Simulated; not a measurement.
# CSO: the cost of one run

Method: DFT PBE+D3(BJ), scalar-relativistic, plane waves, PAW.

### 1 The system as given

Symmetry: R3m, No. 160, trigonal system. The conventional cell has a = 6.588 Å, b = 6.588 Å, c = 6.071 Å, α = 90.00°, β = 90.00°, γ = 120.00°. S (site symmetry 3m) is surrounded by 1 C at 1.56 Å. Around O (site symmetry 3m) lie 1 C at 1.18 Å.

Structure file:

```
CELL_PARAMETERS angstrom
3.29399 1.90179 2.02352
-3.29399 1.90179 2.02352
0.00000 -3.80357 2.02352
ATOMIC_POSITIONS crystal
C 0.79770 0.79770 0.79770
S 0.54100 0.54100 0.54100
O 0.99149 0.99149 0.99149
```

It goes back to an entry of the Materials Project, which need not be the stable form.

The cell is taken as given, not relaxed at this level.

### 2 Zero of energy

Reference values: F = -1719.8249 eV; pressure -0.63 GPa; largest force 0.964 eV/Å; gap on the mesh 4.92 eV. It was computed beforehand with the settings of the runs below.

### 3 Setting up biaxial against axial strain

The cell is strained by p along both x and y and by q along z, with fractional coordinates fixed.

### 4 Point p = -0.080, q = -0.080

The input, input.yaml:

```yaml
crystal:
  lattice:
    - [3.0304699036, 1.7496426146, 1.8616380119]
    - [-3.0304699036, 1.7496426146, 1.8616380119]
    - [0.0, -3.4992852292, 1.861638012]
  atoms:
    - { symbol: C, position: [0.797703, 0.797703, 0.797703] }
    - { symbol: S, position: [0.541004, 0.541004, 0.541004] }
    - { symbol: O, position: [0.991493, 0.991493, 0.991493] }
basis:
  ecutwfc: 420
kpoints:
  mp_grid: { grid: [6, 6, 6] }
hamiltonian:
  xc: pbe
  dispersion: d3bj
scf:
  occupations: { method: gaussian, width: 0.05 }
output:
  forces: true
  stress: true
  eigenvalues: true
```

The run is started by

```sh
> dft run input.yaml --threads 1 --pin off --max-ram 1228MiB --backend cpu --events-out ev --progress --plain --runs-dir out
```

What time and memory should one allow on 1 thread of an x86-64 CPU, shared host?

About 1 s, with a peak of 0.37 GiB.
